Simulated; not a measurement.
# LaHg3N2: what a guessed cell relaxes into

Where does this trial cell of LaHg3N2 go when cell and atoms are let free?

Program: an electronic-structure code. Level of theory: DFT PBE, scalar-relativistic, plane waves, PAW. These are calculated values, not measurements.

1 further run of the same task is left out (it didn't finish).

**1. Starting point**

The structure is hexagonal, space group P6/mmm (No. 191). The conventional cell has a = 5.816 Å, b = 5.816 Å, c = 4.816 Å, α = 90.00°, β = 90.00°, γ = 120.00°. La (site symmetry 6/mmm) is surrounded by 6 N at 3.36 Å and 12 Hg at 3.78 Å. Hg (site symmetry mmm) is surrounded by 4 Hg at 2.91 Å and 4 N at 2.94 Å. N (site symmetry -6m2) has 6 Hg at 2.94 Å and 3 La at 3.36 Å as nearest neighbours.

Structure file:

```
CELL_PARAMETERS angstrom
5.81618 0.00000 0.00000
-2.90809 5.03696 0.00000
0.00000 0.00000 4.81640
ATOMIC_POSITIONS crystal
La 0.00000 0.00000 0.00000
Hg 0.50000 0.00000 0.50000
Hg 0.00000 0.50000 0.50000
Hg 0.50000 0.50000 0.50000
N 0.33333 0.66667 0.00000
N 0.66667 0.33333 0.00000
```

The cell is invented: species swapped into a database cell of LaNi3Rh2 (P6/mmm, No. 191), with Hg on the Ni sites and N on the Rh sites. Lengths come from tabulated atomic sizes and are only a guess.

**2. Probe: one point on a coarse mesh**

Input file input.yaml:

```yaml
crystal:
  lattice:
    - [5.81617632, 0.0, 0.0]
    - [-2.90808816, 5.03695645, 0.0]
    - [0.0, 0.0, 4.81639738]
  atoms:
    - { symbol: La, position: [0.0, 0.0, 0.0] }
    - { symbol: Hg, position: [0.5, 0.0, 0.5] }
    - { symbol: Hg, position: [0.0, 0.5, 0.5] }
    - { symbol: Hg, position: [0.5, 0.5, 0.5] }
    - { symbol: "N", position: [0.33333333, 0.66666667, 0.0] }
    - { symbol: "N", position: [0.66666667, 0.33333333, 0.0] }
basis:
  ecutwfc: 420
kpoints:
  mp_grid: { grid: [3, 3, 4] }
hamiltonian:
  xc: pbe
scf:
  occupations: { method: gaussian, width: 0.1 }
  lower_state_search: "off"
output:
  forces: true
  stress: true
  eigenvalues: true
```

On the command line:

```
$ dft run input.yaml --threads 1 --pin off --max-ram 2560MiB --backend cpu --events-out ev --progress --plain --runs-dir out
```

The log of the run, shortened:

```text
Warning: RAYON_NUM_THREADS=1 ignored (pool sized by the plan → 1); use --threads N
[...]
Pseudopotentials: kind: paw
Pseudopotential: La, paw, valence charge 11, recommended cutoff 420 eV (normal), La.paw
Pseudopotential: Hg, paw, valence charge 20, recommended cutoff 420 eV (normal), Hg.paw
Pseudopotential: N, paw, valence charge 5, recommended cutoff 420 eV (normal), N.paw
Functional definition: PBE
[...]
Crystal: 6 atoms, lattice volume = 141.100 Å³
Basis set: ecut = 420 eV, 2777 PW (Γ), exchange–correlation on 80×80×72 points (8 copies of the dense FFT grid, shifted against one another)
Bands: 49, of which v1, the nominal top of the filled ones, is band 41 counted from 1 (40 counted from 0)
Symmetry: 24 space group operations
[...]
SCF converged after 9 iterations
Free energy (F): -48452.133417 eV
[...]
E sigma→0 (E₀):  -48452.104128 eV
Entropy (-TS):   -0.058578 eV (-9.763 meV/atom)
Fermi energy:    10.297630 eV
[...]
--- Forces (eV/Å), atoms counted from 1 ---
  atom   1  La     0.00000000    -0.00000000     0.00000000
  atom   2  Hg    -0.00000000    -0.00000000     0.00000000
  atom   3  Hg    -0.00000000     0.00000000     0.00000000
  atom   4  Hg     0.00000000     0.00000000     0.00000000
  atom   5  N      0.00000000    -0.00000000     0.00000000
  atom   6  N      0.00000000     0.00000000     0.00000000
[...]
--- Stress (GPa, compression-positive) ---
       -9.432450      -0.000000       0.000000
       -0.000000      -9.432450       0.000000
        0.000000       0.000000     -11.296164
  P = ⅓ Tr σ = -10.0537 GPa (-100.537 kbar)
--- Band table (eV; the first three rows and the last of 9) ---
[...]
```

Wall time 3.2 s (1 thread of Arm Neoverse V2, shared host); peak memory 0.41 GiB.

Read-out: pressure -10.1 GPa, largest force 0.00 eV/Å, gap on this mesh none (metal). A guess like this is first relaxed loosely on the coarse mesh.

[end of part 1 of 3]
